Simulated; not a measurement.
# WHO2 (doublet): PBE, r2SCAN, PBE0, B3LYP, wB97M-V, B2PLYP, RPA-PBE over vertical spin and charge gaps, def2-SVP, part 2 of 3


## (13) PBE0, charge 1, triplet

Contents of in.yaml:

```yaml
crystal:
  periodic: [false, false, false]
  atoms:
    - {symbol: W, position_ang: [-0.025378, -0.136044, 0.000000]}
    - {symbol: O, position_ang: [0.106614, 0.823088, -1.391507]}
    - {symbol: O, position_ang: [0.106615, 0.823089, 1.391506]}
    - {symbol: H, position_ang: [1.244116, -1.317009, 0.000000]}
basis:
  gaussian: {orbitals: def2-SVP}
total_charge: 1
magnetization: {spin_polarized: true, initial_magnetization: 2}
hamiltonian: {xc: {name: PBE0}}
output: {orbitals: {seedname: orbitals}}
```

Command:

```bash
> dft run in.yaml --threads 1 --pin off --events-out ev --progress --plain --max-ram 4096MiB --backend cpu
```

The program printed, shortened:

```text
Functional definition: PBE0
  name "PBE0"
  cite "Adamo & Barone, J. Chem. Phys. 110, 6158 (1999) doi:10.1063/1.478522"
  cite "Perdew, Burke & Ernzerhof, Phys. Rev. Lett. 77, 3865 (1996) doi:10.1103/PhysRevLett.77.3865"
  parent pbe
[...]
622 factors; integrals over basis functions are off by at most 1.2e-3 eV
[...]
mean field -5917.17352306 eV, -217.4521161682 hartree, gradient 2.4e-5 eV, S^2 2.043263; 6 other end points of the search recorded, 0 dependent functions left out
reference -5917.17356574 eV, -217.4521177366 hartree; 16, 14 occupied and 49, 51 virtual orbitals, 622 factors
Total energy: -5917.17356574 eV, -217.4521177366 hartree
```

Wall time 8 s (1 thread of AMD EPYC 7R13, shared host).

From the report: ⟨S²⟩ of the determinant 2.043 (pure triplet: 2.00).

From charge 0, doublet: +11.447 eV.

## (14) B3LYP, charge 0, doublet

Changes to in.yaml since step 13:

```diff
@@ -9,5 +9,3 @@
   gaussian: {orbitals: def2-SVP}
-total_charge: 1
-magnetization: {spin_polarized: true, initial_magnetization: 2}
-hamiltonian: {xc: {name: PBE0}}
-output: {orbitals: {seedname: orbitals}}
+magnetization: {spin_polarized: true, initial_magnetization: 1}
+hamiltonian: {xc: {name: B3LYP}}
```

The command is unchanged.

The program printed, shortened:

```text
Functional definition: B3LYP
  name "B3LYP"
  cite "Stephens, Devlin, Chabalowski & Frisch, J. Phys. Chem. 98, 11623 (1994) doi:10.1021/j100096a001"
  cite "Becke, Phys. Rev. A 38, 3098 (1988) doi:10.1103/PhysRevA.38.3098"
  cite "Lee, Yang & Parr, Phys. Rev. B 37, 785 (1988) doi:10.1103/PhysRevB.37.785"
  cite "Vosko, Wilk & Nusair, Can. J. Phys. 58, 1200 (1980) doi:10.1139/p80-159"
[...]
622 factors; integrals over basis functions are off by at most 1.2e-3 eV
[...]
mean field -5934.08265622 eV, -218.0735153502 hartree, gradient 7.0e-5 eV, S^2 0.752904; 0 other end points of the search recorded, 0 dependent functions left out
reference -5934.08289702 eV, -218.0735241995 hartree; 16, 15 occupied and 49, 50 virtual orbitals, 622 factors
Total energy: -5934.08289702 eV, -218.0735241995 hartree
```

It took 2.8 s on 1 thread of AMD EPYC 7R13, shared host.

From the report: ⟨S²⟩ of the determinant 0.753 (pure doublet: 0.75).

## (15) B3LYP, charge 0, quartet

Changes to in.yaml since step 14:

```diff
@@ -9,3 +9,3 @@
   gaussian: {orbitals: def2-SVP}
-magnetization: {spin_polarized: true, initial_magnetization: 1}
+magnetization: {spin_polarized: true, initial_magnetization: 3}
 hamiltonian: {xc: {name: B3LYP}}
```

The command is unchanged.

The program printed, shortened:

```text
Functional definition: B3LYP
  name "B3LYP"
  cite "Stephens, Devlin, Chabalowski & Frisch, J. Phys. Chem. 98, 11623 (1994) doi:10.1021/j100096a001"
  cite "Becke, Phys. Rev. A 38, 3098 (1988) doi:10.1103/PhysRevA.38.3098"
  cite "Lee, Yang & Parr, Phys. Rev. B 37, 785 (1988) doi:10.1103/PhysRevB.37.785"
  cite "Vosko, Wilk & Nusair, Can. J. Phys. 58, 1200 (1980) doi:10.1139/p80-159"
[...]
622 factors; integrals over basis functions are off by at most 1.2e-3 eV
[...]
mean field -5930.37095935 eV, -217.9371130063 hartree, gradient 1.5e-5 eV, S^2 3.766731; 5 other end points of the search recorded, 0 dependent functions left out
reference -5930.37119326 eV, -217.9371216022 hartree; 17, 14 occupied and 48, 51 virtual orbitals, 622 factors
Total energy: -5930.37119326 eV, -217.9371216022 hartree
```

It took 7 s on 1 thread of AMD EPYC 7R13, shared host.

From the report: ⟨S²⟩ of the determinant 3.767 (pure quartet: 3.75).

From charge 0, doublet: +3.712 eV.

## (16) B3LYP, charge 1, singlet

Changes to in.yaml since step 15:

```diff
@@ -9,3 +9,4 @@
   gaussian: {orbitals: def2-SVP}
-magnetization: {spin_polarized: true, initial_magnetization: 3}
+total_charge: 1
+magnetization: {spin_polarized: true, initial_magnetization: 0}
 hamiltonian: {xc: {name: B3LYP}}
```

Same command.

The program printed, shortened:

```text
Functional definition: B3LYP
  name "B3LYP"
  cite "Stephens, Devlin, Chabalowski & Frisch, J. Phys. Chem. 98, 11623 (1994) doi:10.1021/j100096a001"
  cite "Becke, Phys. Rev. A 38, 3098 (1988) doi:10.1103/PhysRevA.38.3098"
  cite "Lee, Yang & Parr, Phys. Rev. B 37, 785 (1988) doi:10.1103/PhysRevB.37.785"
  cite "Vosko, Wilk & Nusair, Can. J. Phys. 58, 1200 (1980) doi:10.1139/p80-159"
[...]
622 factors; integrals over basis functions are off by at most 1.2e-3 eV
[...]
mean field -5924.79629765 eV, -217.7322479674 hartree, gradient 1.7e-5 eV, S^2 0.000000; 0 other end points of the search recorded, 0 dependent functions left out
reference -5924.79655103 eV, -217.7322572791 hartree; 15, 15 occupied and 50, 50 virtual orbitals, 622 factors
Total energy: -5924.79655103 eV, -217.7322572791 hartree
```

Wall time 2.2 s (1 thread of AMD EPYC 7R13, shared host).

From the report: ⟨S²⟩ of the determinant 0.000 (pure singlet: 0.00).

From charge 0, doublet: +9.286 eV.

## (17) B3LYP, charge 1, triplet

Changes to in.yaml since step 16:

```diff
@@ -10,3 +10,3 @@
 total_charge: 1
-magnetization: {spin_polarized: true, initial_magnetization: 0}
+magnetization: {spin_polarized: true, initial_magnetization: 2}
 hamiltonian: {xc: {name: B3LYP}}
```

Launched as before.

The program printed, shortened:

```text
Functional definition: B3LYP
  name "B3LYP"
  cite "Stephens, Devlin, Chabalowski & Frisch, J. Phys. Chem. 98, 11623 (1994) doi:10.1021/j100096a001"
  cite "Becke, Phys. Rev. A 38, 3098 (1988) doi:10.1103/PhysRevA.38.3098"
  cite "Lee, Yang & Parr, Phys. Rev. B 37, 785 (1988) doi:10.1103/PhysRevB.37.785"
  cite "Vosko, Wilk & Nusair, Can. J. Phys. 58, 1200 (1980) doi:10.1139/p80-159"
[...]
622 factors; integrals over basis functions are off by at most 1.2e-3 eV
[...]
mean field -5922.60318270 eV, -217.6516524795 hartree, gradient 1.3e-6 eV, S^2 2.033554; 7 other end points of the search recorded, 0 dependent functions left out
reference -5922.60342849 eV, -217.6516615124 hartree; 16, 14 occupied and 49, 51 virtual orbitals, 622 factors
Total energy: -5922.60342849 eV, -217.6516615124 hartree
```

Wall time 8.5 s (1 thread of AMD EPYC 7R13, shared host).

From the report: ⟨S²⟩ of the determinant 2.034 (pure triplet: 2.00).

From charge 0, doublet: +11.479 eV.

## (18) wB97M-V, charge 0, doublet

Changes to in.yaml since step 17:

```diff
@@ -9,4 +9,4 @@
   gaussian: {orbitals: def2-SVP}
-total_charge: 1
-magnetization: {spin_polarized: true, initial_magnetization: 2}
-hamiltonian: {xc: {name: B3LYP}}
+magnetization: {spin_polarized: true, initial_magnetization: 1}
+hamiltonian: {xc: {name: wB97M-V}}
+output: {forces: true, orbitals: {seedname: orbitals}}
```

Launched as before.

The program printed:

```text
Functional definition: wB97M-V
  name "wB97M-V"
  cite "Mardirossian & Head-Gordon, J. Chem. Phys. 144, 214110 (2016) doi:10.1063/1.4952647"
  cite "Becke, J. Chem. Phys. 107, 8554 (1997) doi:10.1063/1.475007"
  cite "Vydrov & Van Voorhis, J. Chem. Phys. 133, 244103 (2010) doi:10.1063/1.3521275"
  # Of w^i u^j: cxij and so on, Table III.
  parameter omega = 0.3/bohr
  parameter cx = 0.15
  parameter cx01 = 1.007
  parameter cx10 = 0.259
  parameter css00 = 0.443
  parameter css04 = -1.437
  parameter css10 = -4.535
  parameter css20 = -3.390
  parameter css43 = 4.278
  parameter cos00 = 1.000
  parameter cos10 = 1.358
  parameter cos20 = 2.924
  parameter cos21 = -8.812
  parameter cos60 = -1.390
  parameter cos61 = 9.142
  parameter b = 6.0
  parameter c = 0.01
  gx(w, u) = 1 - cx + cx01*u + cx10*w
  gss(w, u) = css00 + css04*u^4 + css10*w + css20*w^2 + css43*w^4*u^3
  gos(w, u) = cos00 + cos10*w + (cos20 + cos21*u)*w^2 + (cos60 + cos61*u)*w^6
  exchange = spin_sum(e_x_unif_sr(omega)*gx(b97_w, b97_u_x)) + cx*exact_x_sr(omega) + exact_x_lr(omega)
  correlation = spin_sum(e_c_pw_mod_same_spin*gss(b97_w, b97_u_same))
      + integral(e_c_pw_mod_opposite_spin*gos(b97_w_opposite, b97_u_opposite)) + vv10(b, c)
622 factors; integrals over basis functions are off by at most 1.2e-3 eV
139 factors; integrals over basis functions are off by at most 6.0e-4 eV
mean field evaluation 1: about -5916.7969 eV, gradient 5.6e1 eV
mean field evaluation 2: about -5843.7873 eV, gradient 1.5e2 eV
mean field evaluation 4: about -5929.2223 eV, gradient 2.3e0 eV
mean field evaluation 8: about -5929.3250 eV, gradient 2.8e-1 eV
mean field evaluation 16: about -5929.3280 eV, gradient 5.6e-3 eV
mean field evaluation 32: about -5929.2154 eV, gradient 1.7e0 eV
mean field -5929.32801905 eV, -217.8987856570 hartree, gradient 5.1e-5 eV, S^2 0.753564; 2 other end points of the search recorded, 0 dependent functions left out
the calculation of the forces begins
reference -5929.32807762 eV, -217.8987878097 hartree; 16, 15 occupied and 49, 50 virtual orbitals, 622 factors
Total energy: -5929.32807762 eV, -217.8987878097 hartree
Atom 0 at    -0.025378    -0.136044     0.000000 Å, force     0.198921    -0.047951     0.000000 eV/Å
Atom 1 at     0.106614     0.823088    -1.391507 Å, force    -0.040973     0.000574    -0.025636 eV/Å
Atom 2 at     0.106615     0.823089     1.391506 Å, force    -0.040973     0.000574     0.025636 eV/Å
Atom 3 at     1.244116    -1.317009     0.000000 Å, force    -0.116976     0.046803     0.000000 eV/Å
Dipole moment:    -0.373622    -0.700382     0.000000 e Å
```

Run time: 13 s. Hardware: 1 thread of AMD EPYC 7R13, shared host; peak memory 0.33 GiB.

From the report: ⟨S²⟩ of the determinant 0.754 (pure doublet: 0.75).

## (19) wB97M-V, charge 0, quartet

Changes to in.yaml since step 18:

```diff
@@ -9,3 +9,3 @@
   gaussian: {orbitals: def2-SVP}
-magnetization: {spin_polarized: true, initial_magnetization: 1}
+magnetization: {spin_polarized: true, initial_magnetization: 3}
 hamiltonian: {xc: {name: wB97M-V}}
```

The command is unchanged.

The program printed:

```text
Functional definition: wB97M-V
  name "wB97M-V"
  cite "Mardirossian & Head-Gordon, J. Chem. Phys. 144, 214110 (2016) doi:10.1063/1.4952647"
  cite "Becke, J. Chem. Phys. 107, 8554 (1997) doi:10.1063/1.475007"
  cite "Vydrov & Van Voorhis, J. Chem. Phys. 133, 244103 (2010) doi:10.1063/1.3521275"
  # Of w^i u^j: cxij and so on, Table III.
  parameter omega = 0.3/bohr
  parameter cx = 0.15
  parameter cx01 = 1.007
  parameter cx10 = 0.259
  parameter css00 = 0.443
  parameter css04 = -1.437
  parameter css10 = -4.535
  parameter css20 = -3.390
  parameter css43 = 4.278
  parameter cos00 = 1.000
  parameter cos10 = 1.358
  parameter cos20 = 2.924
  parameter cos21 = -8.812
  parameter cos60 = -1.390
  parameter cos61 = 9.142
  parameter b = 6.0
  parameter c = 0.01
  gx(w, u) = 1 - cx + cx01*u + cx10*w
  gss(w, u) = css00 + css04*u^4 + css10*w + css20*w^2 + css43*w^4*u^3
  gos(w, u) = cos00 + cos10*w + (cos20 + cos21*u)*w^2 + (cos60 + cos61*u)*w^6
  exchange = spin_sum(e_x_unif_sr(omega)*gx(b97_w, b97_u_x)) + cx*exact_x_sr(omega) + exact_x_lr(omega)
  correlation = spin_sum(e_c_pw_mod_same_spin*gss(b97_w, b97_u_same))
      + integral(e_c_pw_mod_opposite_spin*gos(b97_w_opposite, b97_u_opposite)) + vv10(b, c)
622 factors; integrals over basis functions are off by at most 1.2e-3 eV
139 factors; integrals over basis functions are off by at most 6.0e-4 eV
mean field evaluation 1: about -5913.4075 eV, gradient 5.2e1 eV
mean field evaluation 2: about -5850.1204 eV, gradient 1.4e2 eV
mean field evaluation 4: about -5924.5068 eV, gradient 2.6e0 eV
mean field evaluation 8: about -5924.6975 eV, gradient 6.3e-1 eV
mean field evaluation 16: about -5924.7569 eV, gradient 1.2e-1 eV
mean field evaluation 32: about -5924.7619 eV, gradient 4.0e-3 eV
mean field evaluation 64: about -5924.7617 eV, gradient 1.1e-1 eV
mean field -5925.53449849 eV, -217.7593763481 hartree, gradient 1.0e-5 eV, S^2 3.774583; 5 other end points of the search recorded, 0 dependent functions left out
the calculation of the forces begins
reference -5925.53455382 eV, -217.7593783815 hartree; 17, 14 occupied and 48, 51 virtual orbitals, 622 factors
Total energy: -5925.53455382 eV, -217.7593783815 hartree
Atom 0 at    -0.025378    -0.136044     0.000000 Å, force     0.337009    -3.454647     0.000000 eV/Å
Atom 1 at     0.106614     0.823088    -1.391507 Å, force    -0.011463     1.774380    -3.988341 eV/Å
Atom 2 at     0.106615     0.823089     1.391506 Å, force    -0.011463     1.774380     3.988341 eV/Å
Atom 3 at     1.244116    -1.317009     0.000000 Å, force    -0.314082    -0.094114     0.000000 eV/Å
Dipole moment:    -0.228545    -0.066631     0.000000 e Å
```

Wall time 40 s (1 thread of AMD EPYC 7R13, shared host); peak memory 0.34 GiB.

From the report: ⟨S²⟩ of the determinant 3.775 (pure quartet: 3.75).

From charge 0, doublet: +3.794 eV.

## (20) wB97M-V, charge 1, singlet

Changes to in.yaml since step 19:

```diff
@@ -9,3 +9,4 @@
   gaussian: {orbitals: def2-SVP}
-magnetization: {spin_polarized: true, initial_magnetization: 3}
+total_charge: 1
+magnetization: {spin_polarized: true, initial_magnetization: 0}
 hamiltonian: {xc: {name: wB97M-V}}
```

Launched as before.

The program printed, shortened:

```text
Functional definition: wB97M-V
  name "wB97M-V"
  cite "Mardirossian & Head-Gordon, J. Chem. Phys. 144, 214110 (2016) doi:10.1063/1.4952647"
  cite "Becke, J. Chem. Phys. 107, 8554 (1997) doi:10.1063/1.475007"
  cite "Vydrov & Van Voorhis, J. Chem. Phys. 133, 244103 (2010) doi:10.1063/1.3521275"
  # Of w^i u^j: cxij and so on, Table III.
[...]
  gx(w, u) = 1 - cx + cx01*u + cx10*w
[...]
Total energy: -5920.03855529 eV, -217.5574041607 hartree
Atom 0 at    -0.025378    -0.136044     0.000000 Å, force    -1.298155     0.689498     0.000000 eV/Å
Atom 1 at     0.106614     0.823088    -1.391507 Å, force     0.570056    -0.783400     2.055079 eV/Å
Atom 2 at     0.106615     0.823089     1.391506 Å, force     0.570056    -0.783400    -2.055079 eV/Å
Atom 3 at     1.244116    -1.317009     0.000000 Å, force     0.158042     0.877302     0.000000 eV/Å
Dipole moment:    -0.529456    -0.792716    -0.000000 e Å
```

Run time: 11 s. Hardware: 1 thread of AMD EPYC 7R13, shared host; peak memory 0.34 GiB.

From the report: ⟨S²⟩ of the determinant 0.000 (pure singlet: 0.00).

From charge 0, doublet: +9.290 eV.

## (21) wB97M-V, charge 1, triplet

Changes to in.yaml since step 20:

```diff
@@ -10,4 +10,4 @@
 total_charge: 1
-magnetization: {spin_polarized: true, initial_magnetization: 0}
+magnetization: {spin_polarized: true, initial_magnetization: 2}
 hamiltonian: {xc: {name: wB97M-V}}
-output: {forces: true, orbitals: {seedname: orbitals}}
+output: {orbitals: {seedname: orbitals}}
```

Same command.

The program printed, shortened:

```text
Functional definition: wB97M-V
  name "wB97M-V"
  cite "Mardirossian & Head-Gordon, J. Chem. Phys. 144, 214110 (2016) doi:10.1063/1.4952647"
  cite "Becke, J. Chem. Phys. 107, 8554 (1997) doi:10.1063/1.475007"
  cite "Vydrov & Van Voorhis, J. Chem. Phys. 133, 244103 (2010) doi:10.1063/1.3521275"
  # Of w^i u^j: cxij and so on, Table III.
[...]
  gx(w, u) = 1 - cx + cx01*u + cx10*w
[...]
622 factors; integrals over basis functions are off by at most 1.2e-3 eV
139 factors; integrals over basis functions are off by at most 6.0e-4 eV
[...]
mean field -5917.76313162 eV, -217.4737838832 hartree, gradient 1.3e-5 eV, S^2 2.050233; 6 other end points of the search recorded, 0 dependent functions left out
reference -5917.76319714 eV, -217.4737862911 hartree; 16, 14 occupied and 49, 51 virtual orbitals, 622 factors
Total energy: -5917.76319714 eV, -217.4737862911 hartree
```

Run time: 31 s. Hardware: 1 thread of AMD EPYC 7R13, shared host; peak memory 0.35 GiB.

From the report: ⟨S²⟩ of the determinant 2.050 (pure triplet: 2.00).

From charge 0, doublet: +11.565 eV.

## (22) B2PLYP, charge 0, doublet

Changes to in.yaml since step 21:

```diff
@@ -9,5 +9,4 @@
   gaussian: {orbitals: def2-SVP}
-total_charge: 1
-magnetization: {spin_polarized: true, initial_magnetization: 2}
-hamiltonian: {xc: {name: wB97M-V}}
-output: {orbitals: {seedname: orbitals}}
+magnetization: {spin_polarized: true, initial_magnetization: 1}
+hamiltonian: {xc: {name: B2PLYP}}
+correlation: {electrons: outside_noble_gas}
```

Launched as before.

The program printed, shortened:

```text
Functional definition: B2PLYP
  name "B2PLYP"
  cite "Grimme, J. Chem. Phys. 124, 034108 (2006) doi:10.1063/1.2148954"
  cite "Becke, Phys. Rev. A 38, 3098 (1988) doi:10.1103/PhysRevA.38.3098"
  cite "Lee, Yang & Parr, Phys. Rev. B 37, 785 (1988) doi:10.1103/PhysRevB.37.785"
[...]
622 factors; integrals over basis functions are off by at most 1.2e-3 eV
[...]
mean field -5918.84245196 eV, -217.5134481740 hartree, gradient 4.8e-6 eV, S^2 0.756554; 4 other end points of the search recorded, 0 dependent functions left out
6 core orbitals not correlated: weight in the atoms' cores, before any rotation towards them, 0.982 or more for the frozen orbitals, at most 0.014 for the correlated occupied ones
reference -5918.84260387 eV, -217.5134537564 hartree; 10, 9 occupied and 49, 50 virtual orbitals, 622 factors
second order -21.97356353 eV of doubles, -0.00000000 eV of singles
Total energy: -5924.77546602 eV, -217.7314824191 hartree
```

It took 8 s on 1 thread of AMD EPYC 7R13, shared host.

From the report: ⟨S²⟩ of the determinant 0.757 (pure doublet: 0.75).

(Continued in part 3 of 3.)
